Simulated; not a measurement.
# CH₃BO₂: a spread of methods and bases, part 2 of 2

Gaussian basis; the settings change from run to run. Earlier steps stand in the parts before.

## Step 7: SPW92/ANO-RCC-VTZP

Options: high accuracy.

Contents of in.yaml:

```yaml
crystal:
  periodic: [false, false, false]
  atoms:
    - {symbol: O, position_ang: [-1.464363, 0.371732, -1.006662]}
    - {symbol: B, position_ang: [-0.448394, -0.119973, -0.283291]}
    - {symbol: C, position_ang: [0.818630, -0.148295, 0.532905]}
    - {symbol: O, position_ang: [-0.053426, -1.319910, 0.146077]}
    - {symbol: H, position_ang: [-1.427263, 1.323255, -1.122623]}
    - {symbol: H, position_ang: [0.829787, 0.024494, 1.605893]}
    - {symbol: H, position_ang: [1.806330, -0.199303, 0.082200]}
basis:
  gaussian: {orbitals: ANO-RCC-VTZP}
hamiltonian: {xc: {name: SPW92}}
accuracy: high
output: {forces: true}
```

The run is started by

```bash
$ dft run in.yaml --threads 2 --pin off --events-out ev --progress --plain --max-ram 4352MiB
```

Log:

```text
Functional definition: SPW92
  name "SPW92"
  cite "Dirac, Proc. Camb. Phil. Soc. 26, 376 (1930) doi:10.1017/S0305004100016108"
  cite "Slater, Phys. Rev. 81, 385 (1951) doi:10.1103/PhysRev.81.385"
  cite "Perdew & Wang, Phys. Rev. B 45, 13244 (1992) doi:10.1103/PhysRevB.45.13244"
  exchange = slater_x
  correlation = pw_c
3115 factors; integrals over basis functions are off by at most 3.2e-9 eV
mean field evaluation 1: about -5806.3786 eV, gradient 7.5e1 eV
mean field evaluation 2: about -5781.4799 eV, gradient 1.4e2 eV
mean field evaluation 4: about -5816.3894 eV, gradient 1.2e1 eV
mean field evaluation 8: about -5816.6650 eV, gradient 3.0e-1 eV
mean field evaluation 16: about -5816.6652 eV, gradient 4.6e-6 eV
mean field -5816.66523239 eV, -213.7585046129 hartree, gradient 2.9e-8 eV, S^2 0.000000; 0 other end points of the search recorded, 0 dependent functions left out
the calculation of the forces begins
reference -5816.66523915 eV, -213.7585048613 hartree; 15, 15 occupied and 147, 147 virtual orbitals, 3115 factors
Total energy: -5816.66523915 eV, -213.7585048613 hartree
Relativity: scalar
Atom 0 at    -1.464363     0.371732    -1.006662 Å, force     0.121451    -0.658526     0.174594 eV/Å
Atom 1 at    -0.448394    -0.119973    -0.283291 Å, force    -0.079584     0.101914    -0.066071 eV/Å
Atom 2 at     0.818630    -0.148295     0.532905 Å, force    -0.271691    -0.037755    -0.168637 eV/Å
Atom 3 at    -0.053426    -1.319910     0.146077 Å, force    -0.036565    -0.021075    -0.020292 eV/Å
Atom 4 at    -1.427263     1.323255    -1.122623 Å, force     0.000649     0.575222    -0.084071 eV/Å
Atom 5 at     0.829787     0.024494     1.605893 Å, force    -0.011656     0.053214     0.307786 eV/Å
Atom 6 at     1.806330    -0.199303     0.082200 Å, force     0.277396    -0.012994    -0.143309 eV/Å
Dipole moment:     0.119357     0.583962    -0.009263 e Å
```

It took 1.8 min on 2 threads of Arm Neoverse V1, shared host; peak memory 0.74 GiB.

Largest force 0.692 eV/Å, dipole 2.86 D.

## Step 8: BHLYP/aug-cc-pVDZ

Set apart from the defaults: unrestricted orbitals, D3(BJ) dispersion, relativity set to scalar.

Edit in.yaml of step 7 so:

```diff
@@ -11,5 +11,5 @@
 basis:
-  gaussian: {orbitals: ANO-RCC-VTZP}
-hamiltonian: {xc: {name: SPW92}}
-accuracy: high
+  gaussian: {orbitals: aug-cc-pVDZ}
+magnetization: {spin_polarized: true, initial_magnetization: 0}
+hamiltonian: {xc: {name: BHLYP}, dispersion: d3bj, pseudopotentials: {relativity: scalar}}
 output: {forces: true}
```

The command is unchanged.

Log:

```text
Functional definition: BHLYP
  name "BHLYP"
  cite "Becke, J. Chem. Phys. 98, 1372 (1993) doi:10.1063/1.464304"
  cite "Becke, Phys. Rev. A 38, 3098 (1988) doi:10.1103/PhysRevA.38.3098"
  cite "Lee, Yang & Parr, Phys. Rev. B 37, 785 (1988) doi:10.1103/PhysRevB.37.785"
  parameter a = 0.5
  exchange = (1 - a)*b88_x + a*exact_x
  correlation = lyp_c
1157 factors; integrals over basis functions are off by at most 7.6e-4 eV
mean field evaluation 1: about -5852.3320 eV, gradient 3.9e1 eV
mean field evaluation 2: about -5851.6347 eV, gradient 4.3e1 eV
mean field evaluation 4: about -5858.0728 eV, gradient 1.7e0 eV
mean field evaluation 8: about -5858.1654 eV, gradient 1.9e-1 eV
mean field evaluation 16: about -5858.1656 eV, gradient 7.1e-5 eV
mean field -5858.16555129 eV, -215.2836132026 hartree, gradient 7.1e-5 eV, S^2 0.000000; 0 other end points of the search recorded, 0 dependent functions left out
the calculation of the forces begins
reference -5858.16573206 eV, -215.2836198458 hartree; 15, 15 occupied and 104, 104 virtual orbitals, 1157 factors
Total energy: -5858.28017290 eV, -215.2878254691 hartree
Relativity: scalar
Atom 0 at    -1.464363     0.371732    -1.006662 Å, force     0.183890     0.372796     0.063159 eV/Å
Atom 1 at    -0.448394    -0.119973    -0.283291 Å, force    -0.071645    -0.228211    -0.012515 eV/Å
Atom 2 at     0.818630    -0.148295     0.532905 Å, force     0.081536     0.077511     0.040817 eV/Å
Atom 3 at    -0.053426    -1.319910     0.146077 Å, force    -0.038201     0.193586    -0.052858 eV/Å
Atom 4 at    -1.427263     1.323255    -1.122623 Å, force    -0.035580    -0.370460     0.031591 eV/Å
Atom 5 at     0.829787     0.024494     1.605893 Å, force    -0.026698    -0.030263    -0.087009 eV/Å
Atom 6 at     1.806330    -0.199303     0.082200 Å, force    -0.093302    -0.014958     0.016816 eV/Å
Dipole moment:     0.145110     0.629067     0.000619 e Å
```

Wall time 3.8 s (2 threads of Arm Neoverse V1, shared host); peak memory 0.29 GiB.

Largest force 0.420 eV/Å, dipole 3.10 D, ⟨S²⟩ 0.000.

## Step 9: wB97X/def2-mTZVP

Options: density fitting with cc-pVTZ-jkfit.

Edit in.yaml of step 8 so:

```diff
@@ -11,5 +11,3 @@
 basis:
-  gaussian: {orbitals: aug-cc-pVDZ}
-magnetization: {spin_polarized: true, initial_magnetization: 0}
-hamiltonian: {xc: {name: BHLYP}, dispersion: d3bj, pseudopotentials: {relativity: scalar}}
-output: {forces: true}
+  gaussian: {orbitals: def2-mTZVP, fitting: {mean_field: cc-pVTZ-jkfit}}
+hamiltonian: {xc: {name: wB97X}}
```

Launched as before.

Log:

```text
Functional definition: wB97X
  name "wB97X"
  cite "Chai & Head-Gordon, J. Chem. Phys. 128, 084106 (2008) doi:10.1063/1.2834918"
  cite "Becke, J. Chem. Phys. 107, 8554 (1997) doi:10.1063/1.475007"
  parameter omega = 0.3/bohr
  parameter cx = 0.157706
  parameter cx1 = 0.726479
  parameter cx2 = 1.04760
  parameter cx3 = -5.70635
  parameter cx4 = 13.2794
  parameter css1 = -4.33879
  parameter css2 = 18.2308
  parameter css3 = -31.7430
  parameter css4 = 17.2901
  parameter cos1 = 2.37031
  parameter cos2 = -11.3995
  parameter cos3 = 6.58405
  parameter cos4 = -3.78132
  # The coefficients of nought are those of the uniform gas.
  exchange = spin_sum(e_x_unif_sr(omega)*poly(b97_u_x, 1 - cx, cx1, cx2, cx3, cx4)) + cx*exact_x_sr(omega)
      + exact_x_lr(omega)
  correlation = spin_sum(e_c_pw_same_spin*poly(b97_u_same, 1, css1, css2, css3, css4))
      + integral(e_c_pw_opposite_spin*poly(b97_u_opposite, 1, cos1, cos2, cos3, cos4))
406 factors; integrals over basis functions are off by at most 2.3e-1 eV
406 factors; integrals over basis functions are off by at most 1.6e-5 eV
mean field evaluation 1: about -5852.3251 eV, gradient 5.7e1 eV
mean field evaluation 2: about -5852.2370 eV, gradient 6.1e1 eV
mean field evaluation 4: about -5857.7813 eV, gradient 2.6e0 eV
mean field evaluation 8: about -5857.7959 eV, gradient 4.2e-2 eV
mean field -5857.79589559 eV, -215.2700286062 hartree, gradient 3.3e-5 eV, S^2 0.000000; 0 other end points of the search recorded, 0 dependent functions left out
reference -5857.79586584 eV, -215.2700275129 hartree; 15, 15 occupied and 80, 80 virtual orbitals, 406 factors
Total energy: -5857.79586584 eV, -215.2700275129 hartree
```

It took 2.3 s on 2 threads of Arm Neoverse V1, shared host.

## Step 10: B97/6-31G

Set apart from the defaults: high accuracy.

Edit in.yaml of step 9 so:

```diff
@@ -11,3 +11,5 @@
 basis:
-  gaussian: {orbitals: def2-mTZVP, fitting: {mean_field: cc-pVTZ-jkfit}}
-hamiltonian: {xc: {name: wB97X}}
+  gaussian: {orbitals: 6-31G}
+hamiltonian: {xc: {name: B97}}
+accuracy: high
+output: {forces: true}
```

The command is unchanged.

Log:

```text
Functional definition: B97
  name "B97"
  cite "Becke, J. Chem. Phys. 107, 8554 (1997) doi:10.1063/1.475007"
  parameter cx = 0.1943
  parameter cx0 = 0.8094
  parameter cx1 = 0.5073
  parameter cx2 = 0.7481
  parameter css0 = 0.1737
  parameter css1 = 2.3487
  parameter css2 = -2.4868
  parameter cos0 = 0.9454
  parameter cos1 = 0.7471
  parameter cos2 = -4.5961
  exchange = spin_sum(e_x_unif_s*poly(b97_u_x, cx0, cx1, cx2)) + cx*exact_x
  correlation = spin_sum(e_c_pw_same_spin*poly(b97_u_same, css0, css1, css2))
      + integral(e_c_pw_opposite_spin*poly(b97_u_opposite, cos0, cos1, cos2))
1016 factors; integrals over basis functions are off by at most 3.5e-9 eV
mean field evaluation 1: about -5847.2995 eV, gradient 5.4e1 eV
mean field evaluation 2: about -5840.2929 eV, gradient 8.3e1 eV
mean field evaluation 4: about -5852.8822 eV, gradient 3.3e0 eV
mean field evaluation 8: about -5852.8895 eV, gradient 5.1e-2 eV
mean field evaluation 16: about -5852.8895 eV, gradient 6.6e-8 eV
mean field -5852.88946728 eV, -215.0897206916 hartree, gradient 1.2e-8 eV, S^2 0.000000; 0 other end points of the search recorded, 0 dependent functions left out
the calculation of the forces begins
reference -5852.88946856 eV, -215.0897207384 hartree; 15, 15 occupied and 27, 27 virtual orbitals, 1016 factors
Total energy: -5852.88946856 eV, -215.0897207384 hartree
Atom 0 at    -1.464363     0.371732    -1.006662 Å, force    -0.389541     0.039823    -0.255472 eV/Å
Atom 1 at    -0.448394    -0.119973    -0.283291 Å, force    -0.319984     0.614986    -0.295488 eV/Å
Atom 2 at     0.818630    -0.148295     0.532905 Å, force     1.296551     1.133926     0.664368 eV/Å
Atom 3 at    -0.053426    -1.319910     0.146077 Å, force    -0.469849    -2.625756     0.084564 eV/Å
Atom 4 at    -1.427263     1.323255    -1.122623 Å, force    -0.300158     0.702812    -0.295605 eV/Å
Atom 5 at     0.829787     0.024494     1.605893 Å, force     0.060123     0.074274     0.097806 eV/Å
Atom 6 at     1.806330    -0.199303     0.082200 Å, force     0.122857     0.059934    -0.000173 eV/Å
Dipole moment:     0.180047     0.732982     0.007749 e Å
```

It took 6 s on 2 threads of Arm Neoverse V1, shared host; peak memory 0.29 GiB.

Largest force 2.669 eV/Å, dipole 3.63 D.

## Step 11: All runs side by side

| level | charge | multiplicity | geometry | functions | energy (eV) | time |
| --- | --- | --- | --- | --- | --- | --- |
| RPBE/cc-pVDZ | 0 | 1 | relaxed | 71 | -5857.373 | 0.85 s |
| B97M-V/pcseg-2 | 0 | 3 | scaled | 162 | -5852.087 | 39 s |
| PBE0-DH/6-31++G** | 1 | 2 | relaxed | 94 | -5839.633 | 26 s |
| wB97X-V/def2-SVPD | 0 | 1 | relaxed | 110 | -5851.426 | 4.5 s |
| rPW86-PBE/def2-SVP | 0 | 1 | relaxed | 71 | -5864.382 | 2.1 s |
| SPW92/ANO-RCC-VTZP | 0 | 1 | relaxed | 162 | -5816.665 | 1.8 min |
| BHLYP/aug-cc-pVDZ | 0 | 1 | relaxed | 119 | -5858.280 | 3.8 s |
| wB97X/def2-mTZVP | 0 | 1 | relaxed | 95 | -5857.796 | 2.3 s |
| B97/6-31G | 0 | 1 | relaxed | 42 | -5852.889 | 6 s |

## Step 12: Outcome

The summary covers parts 1 to 2.

| quantity | value |
| --- | --- |
| runs | 9 |
| quickest | RPBE/cc-pVDZ, 0.85 s |
| slowest | SPW92/ANO-RCC-VTZP, 1.8 min |
| spread of total energies, same state and geometry | 47.7 eV |
| dipole, same state and geometry | 2.70 to 3.63 D |

Run time spans a factor of 127, from RPBE/cc-pVDZ to SPW92/ANO-RCC-VTZP. The jobs differ in tasks and options as well as level. Total energies at one charge and spin differ by 48 eV between levels, so only differences within one level mean anything. At the PBE0-D4/def2-TZVP geometry and in the same state, runs without warnings or point charges leave forces up to 2.67 eV/Å (B97/6-31G). At that geometry and state the dipole changes by 34 % between the lowest and highest value.
